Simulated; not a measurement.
# CH5BOSi: one molecule under many settings

How do the results and run time of CH5BOSi respond when the settings are drawn wide?

Program: an electronic-structure code, Gaussian basis. Level of theory: the settings change from run to run. These are calculated values, not measurements.

## 1. The relaxed structure

The geometry comes from an earlier relaxation with PBE0-D4 in a triple-zeta def2 set; it is a stationary point, not always the lowest conformer.

9 atoms, charge 0, spin multiplicity 1.

Atoms are counted from 1 here; the program's logs count them from 0.

Bond lengths: B1–C2 1.558 Å, B1–Si4 2.009 Å, B1–H5 1.224 Å, B1–H6 1.196 Å, C2–O3 1.286 Å, C2–H7 1.099 Å, O3–Si4 1.811 Å, Si4–H8 1.489 Å, Si4–H9 1.487 Å. Angles: C2–B1–Si4 77.3°, C2–B1–H5 100.7°, C2–B1–H6 122.6°, Si4–B1–H5 99.5°, Si4–B1–H6 133.8°, H5–B1–H6 114.4°, B1–C2–O3 112.3°, B1–C2–H7 133.5°, O3–C2–H7 114.2°, C2–O3–Si4 91.8°, B1–Si4–O3 76.4°, B1–Si4–H8 127.8°, B1–Si4–H9 123.4°, O3–Si4–H8 107.6°, O3–Si4–H9 102.1°, H8–Si4–H9 107.0°.

## 2. B3LYP/aug-cc-pVTZ

Set apart from the defaults: atoms shaken by 0.08 Å, density fitting with cc-pVTZ-jkfit, a point charge of 0.50 e beside it, high accuracy, the search for lower states set to light.

File in.yaml:

```yaml
crystal:
  periodic: [false, false, false]
  atoms:
    - {symbol: B, position_ang: [-0.660983, 0.735834, 0.380639]}
    - {symbol: C, position_ang: [0.790681, 0.725285, -0.166855]}
    - {symbol: O, position_ang: [0.956327, -0.212923, -0.834049]}
    - {symbol: Si, position_ang: [-0.118977, -1.128373, 0.161886]}
    - {symbol: H, position_ang: [-1.411104, 0.973223, -0.447740]}
    - {symbol: H, position_ang: [-0.844173, 1.313434, 1.408604]}
    - {symbol: H, position_ang: [1.336941, 1.595898, -0.419424]}
    - {symbol: H, position_ang: [-0.897669, -2.142411, -0.923899]}
    - {symbol: H, position_ang: [0.723800, -1.978235, 1.031944]}
basis:
  gaussian: {orbitals: aug-cc-pVTZ, fitting: {mean_field: cc-pVTZ-jkfit}, point_charges: [{charge: 0.50, position_ang: [5.085, 0.898, 0.307]}]}
hamiltonian: {xc: {name: B3LYP}}
accuracy: high
scf: {lower_state_search: light}
output: {forces: true}
```

Run with:

```bash
$ dft run in.yaml --threads 2 --pin off --events-out ev --progress --plain --max-ram 4352MiB
```

The program printed, cut to the lines that bear on the results:

```text
Functional definition: B3LYP
  name "B3LYP"
  cite "Stephens, Devlin, Chabalowski & Frisch, J. Phys. Chem. 98, 11623 (1994) doi:10.1021/j100096a001"
  cite "Becke, Phys. Rev. A 38, 3098 (1988) doi:10.1103/PhysRevA.38.3098"
  cite "Lee, Yang & Parr, Phys. Rev. B 37, 785 (1988) doi:10.1103/PhysRevB.37.785"
  cite "Vosko, Wilk & Nusair, Can. J. Phys. 58, 1200 (1980) doi:10.1139/p80-159"
[...]
508 factors; integrals over basis functions are off by at most 7.4e-1 eV
[...]
mean field -11718.96074084 eV, -430.6638638289 hartree, gradient 5.0e-8 eV, S^2 0.000000; 0 other end points of the search recorded, 0 dependent functions left out
[...]
reference -11718.96079194 eV, -430.6638657069 hartree; 19, 19 occupied and 284, 284 virtual orbitals, 508 factors
Total energy: -11718.96079194 eV, -430.6638657069 hartree
Atom 0 at    -0.660983     0.735834     0.380639 Å, force     0.664982     0.367780     3.812541 eV/Å
Atom 1 at     0.790681     0.725285    -0.166855 Å, force    -3.767412     9.057017     2.313000 eV/Å
Atom 2 at     0.956327    -0.212923    -0.834049 Å, force     4.399920    -7.908769    -5.723893 eV/Å
Atom 3 at    -0.118977    -1.128373     0.161886 Å, force    -3.649803    -4.040519    -1.016550 eV/Å
Atom 4 at    -1.411104     0.973223    -0.447740 Å, force    -0.629178     0.207409    -1.358717 eV/Å
Atom 5 at    -0.844173     1.313434     1.408604 Å, force    -0.201204     0.020879     0.059127 eV/Å
Atom 6 at     1.336941     1.595898    -0.419424 Å, force     1.810802     1.147857     0.439455 eV/Å
Atom 7 at    -0.897669    -2.142411    -0.923899 Å, force     1.125759     1.062497     1.492016 eV/Å
Atom 8 at     0.723800    -1.978235     1.031944 Å, force     0.210370     0.088698    -0.014406 eV/Å
Dipole moment:     0.272827    -0.051119    -0.049431 e Å
```

Run time: 13 s. Hardware: 2 threads of Intel Xeon 6975P-C, shared host; peak memory 0.54 GiB.

Largest force 10.708 eV/Å, dipole 1.35 D.

## 3. RPA/aug-cc-pVTZ

This run has atoms shaken by 0.08 Å, density fitting with cc-pVTZ-jkfit.

File in.yaml:

```yaml
crystal:
  periodic: [false, false, false]
  atoms:
    - {symbol: B, position_ang: [-0.531188, 0.617981, 0.468548]}
    - {symbol: C, position_ang: [0.799648, 0.809430, -0.229845]}
    - {symbol: O, position_ang: [1.089982, -0.236482, -0.923627]}
    - {symbol: Si, position_ang: [-0.062210, -1.225428, 0.154961]}
    - {symbol: H, position_ang: [-1.336285, 0.992985, -0.562651]}
    - {symbol: H, position_ang: [-0.932174, 1.467121, 1.293785]}
    - {symbol: H, position_ang: [1.332478, 1.524421, -0.531920]}
    - {symbol: H, position_ang: [-0.799640, -2.145244, -0.792911]}
    - {symbol: H, position_ang: [0.555161, -1.977553, 0.831422]}
basis:
  gaussian: {orbitals: aug-cc-pVTZ, fitting: {mean_field: cc-pVTZ-jkfit}}
hamiltonian: {xc: {name: PBE0}}
correlation: {method: rpa}
```

Same command.

The program printed, cut to the lines that bear on the results:

```text
Functional definition: PBE0
  name "PBE0"
  cite "Adamo & Barone, J. Chem. Phys. 110, 6158 (1999) doi:10.1063/1.478522"
  cite "Perdew, Burke & Ernzerhof, Phys. Rev. Lett. 77, 3865 (1996) doi:10.1103/PhysRevLett.77.3865"
  parent pbe
[...]
508 factors; integrals over basis functions are off by at most 7.2e-1 eV
[...]
mean field -11709.62977833 eV, -430.3209572814 hartree, gradient 2.1e-6 eV, S^2 0.000000; 0 other end points of the search recorded, 0 dependent functions left out
8 core orbitals not correlated: weight in the atoms' cores, before any rotation towards them, 1.000 or more for the frozen orbitals, at most 0.000 for the correlated occupied ones
reference -11677.72185443 eV, -429.1483627062 hartree; 11, 11 occupied and 284, 284 virtual orbitals, 508 factors
Total energy: -11704.70363010 eV, -430.1399246732 hartree
```

Run time: 8 s. Hardware: 2 threads of Intel Xeon 6975P-C, shared host; peak memory 0.52 GiB.

## 4. wB97/cc-pVDZ

Options: relativity set to scalar.

File in.yaml:

```yaml
crystal:
  periodic: [false, false, false]
  atoms:
    - {symbol: B, position_ang: [-0.606585, 0.740021, 0.456013]}
    - {symbol: C, position_ang: [0.739778, 0.840591, -0.321168]}
    - {symbol: O, position_ang: [1.060302, -0.269637, -0.886432]}
    - {symbol: Si, position_ang: [-0.165005, -1.184207, 0.084031]}
    - {symbol: H, position_ang: [-1.406489, 0.942590, -0.447526]}
    - {symbol: H, position_ang: [-0.822285, 1.360741, 1.454941]}
    - {symbol: H, position_ang: [1.458296, 1.655391, -0.487925]}
    - {symbol: H, position_ang: [-0.863413, -2.119468, -0.840767]}
    - {symbol: H, position_ang: [0.694002, -2.012322, 0.971734]}
basis:
  gaussian: {orbitals: cc-pVDZ}
hamiltonian: {xc: {name: wB97}, pseudopotentials: {relativity: scalar}}
output: {forces: true}
```

Same command.

The program printed, cut to the lines that bear on the results:

```text
Functional definition: wB97
  name "wB97"
  cite "Chai & Head-Gordon, J. Chem. Phys. 128, 084106 (2008) doi:10.1063/1.2834918"
  cite "Becke, J. Chem. Phys. 107, 8554 (1997) doi:10.1063/1.475007"
[...]
  # The coefficients of nought are those of the uniform gas.
[...]
      + integral(e_c_pw_opposite_spin*poly(b97_u_opposite, 1, cos1, cos2, cos3, cos4))
997 factors; their error is unknown
342 factors; integrals over basis functions are off by at most 2.4e-5 eV
[...]
mean field -11733.77616954 eV, -431.2083207916 hartree, gradient 7.5e-5 eV, S^2 0.000000; 0 other end points of the search recorded, 0 dependent functions left out
[...]
reference -11733.77616035 eV, -431.2083204536 hartree; 19, 19 occupied and 66, 66 virtual orbitals, 997 factors
Total energy: -11733.77616035 eV, -431.2083204536 hartree
Relativity: scalar
Atom 0 at    -0.606585     0.740021     0.456013 Å, force    -0.309167    -0.314027     0.018769 eV/Å
Atom 1 at     0.739778     0.840591    -0.321168 Å, force     0.289156     0.208854    -0.136946 eV/Å
Atom 2 at     1.060302    -0.269637    -0.886432 Å, force     0.595879     0.357470    -0.491275 eV/Å
Atom 3 at    -0.165005    -1.184207     0.084031 Å, force    -0.747040    -0.496974     0.609920 eV/Å
Atom 4 at    -1.406489     0.942590    -0.447526 Å, force    -0.080876     0.085162    -0.150516 eV/Å
Atom 5 at    -0.822285     1.360741     1.454941 Å, force    -0.005744     0.111113     0.273033 eV/Å
Atom 6 at     1.458296     1.655391    -0.487925 Å, force     0.221117     0.245415    -0.107428 eV/Å
Atom 7 at    -0.863413    -2.119468    -0.840767 Å, force    -0.073069    -0.088754    -0.114112 eV/Å
Atom 8 at     0.694002    -2.012322     0.971734 Å, force     0.109745    -0.108258     0.098554 eV/Å
Dipole moment:     0.262383    -0.042015    -0.114099 e Å
```

Run time: 3.2 s. Hardware: 2 threads of Intel Xeon 6975P-C, shared host.

Largest force 1.085 eV/Å, dipole 1.39 D.

## 5. rPW86-PBE/def2-TZVP

This run has charge +1, multiplicity 2, D3(BJ) with three-body dispersion, high accuracy.

Edit in.yaml of step 4 so:

```diff
@@ -13,4 +13,7 @@
 basis:
-  gaussian: {orbitals: cc-pVDZ}
-hamiltonian: {xc: {name: wB97}, pseudopotentials: {relativity: scalar}}
+  gaussian: {orbitals: def2-TZVP}
+total_charge: 1
+magnetization: {spin_polarized: true, initial_magnetization: 1}
+hamiltonian: {xc: {name: rPW86-PBE}, dispersion: d3bjatm}
+accuracy: high
 output: {forces: true}
```

Launched as before.

The program printed, cut to the lines that bear on the results:

```text
Functional definition: rPW86-PBE
  name "rPW86-PBE"
  cite "Murray, Lee & Langreth, J. Chem. Theory Comput. 5, 2754 (2009) doi:10.1021/ct900365q"
  cite "Perdew, Burke & Ernzerhof, Phys. Rev. Lett. 77, 3865 (1996) doi:10.1103/PhysRevLett.77.3865"
  parent pbe
[...]
2947 factors; integrals over basis functions are off by at most 4.0e-9 eV
[...]
mean field -11726.71305100 eV, -430.9487559728 hartree, gradient 2.0e-8 eV, S^2 0.753280; 3 other end points of the search recorded, 0 dependent functions left out
[...]
reference -11726.71306571 eV, -430.9487565131 hartree; 19, 18 occupied and 141, 142 virtual orbitals, 2947 factors
Total energy: -11726.88139190 eV, -430.9549423867 hartree
Atom 0 at    -0.606585     0.740021     0.456013 Å, force    -0.589280     3.615353     0.454028 eV/Å
Atom 1 at     0.739778     0.840591    -0.321168 Å, force     0.420257    -0.706821     0.126564 eV/Å
Atom 2 at     1.060302    -0.269637    -0.886432 Å, force     0.324025    -0.649185    -0.040504 eV/Å
Atom 3 at    -0.165005    -1.184207     0.084031 Å, force     1.288142    -2.415599    -1.382219 eV/Å
Atom 4 at    -1.406489     0.942590    -0.447526 Å, force    -0.381795    -0.640239     0.154153 eV/Å
Atom 5 at    -0.822285     1.360741     1.454941 Å, force    -0.051502    -0.598461     0.209658 eV/Å
Atom 6 at     1.458296     1.655391    -0.487925 Å, force    -0.284804     0.423215    -0.010525 eV/Å
Atom 7 at    -0.863413    -2.119468    -0.840767 Å, force    -0.588437     0.483790    -0.048907 eV/Å
Atom 8 at     0.694002    -2.012322     0.971734 Å, force    -0.136605     0.487949     0.537751 eV/Å
Dipole moment:    -0.121543     0.013492     0.139964 e Å
```

Wall time 30 s (2 threads of Intel Xeon 6975P-C, shared host); peak memory 0.99 GiB.

Largest force 3.691 eV/Å, ⟨S²⟩ 0.753.

## 6. wB97X/aug-pcseg-2

This run has a grid of angular degree 47, a point charge of 1.00 e beside it.

Edit in.yaml of step 5 so:

```diff
@@ -13,7 +13,3 @@
 basis:
-  gaussian: {orbitals: def2-TZVP}
-total_charge: 1
-magnetization: {spin_polarized: true, initial_magnetization: 1}
-hamiltonian: {xc: {name: rPW86-PBE}, dispersion: d3bjatm}
-accuracy: high
-output: {forces: true}
+  gaussian: {orbitals: aug-pcseg-2, final_grid: {core_spheres: 20, valence_spheres: 16, degree: 47}, point_charges: [{charge: 1.00, position_ang: [5.786, 0.662, 0.785]}]}
+hamiltonian: {xc: {name: wB97X}}
```

The command is unchanged.

The program printed, cut to the lines that bear on the results:

```text
Functional definition: wB97X
  name "wB97X"
  cite "Chai & Head-Gordon, J. Chem. Phys. 128, 084106 (2008) doi:10.1063/1.2834918"
  cite "Becke, J. Chem. Phys. 107, 8554 (1997) doi:10.1063/1.475007"
[...]
  # The coefficients of nought are those of the uniform gas.
[...]
      + exact_x_lr(omega)
[...]
      + integral(e_c_pw_opposite_spin*poly(b97_u_opposite, 1, cos1, cos2, cos3, cos4))
1241 factors; their error is unknown
589 factors; integrals over basis functions are off by at most 2.5e-5 eV
[...]
mean field -11718.91791589 eV, -430.6622900411 hartree, gradient 5.7e-5 eV, S^2 0.000000; 0 other end points of the search recorded, 0 dependent functions left out
reference -11718.91786259 eV, -430.6622880824 hartree; 19, 19 occupied and 284, 284 virtual orbitals, 1241 factors
Total energy: -11718.91786259 eV, -430.6622880824 hartree
```

Wall time 13 s (2 threads of Intel Xeon 6975P-C, shared host); peak memory 0.94 GiB.

(Continued in part 2 of 2.)
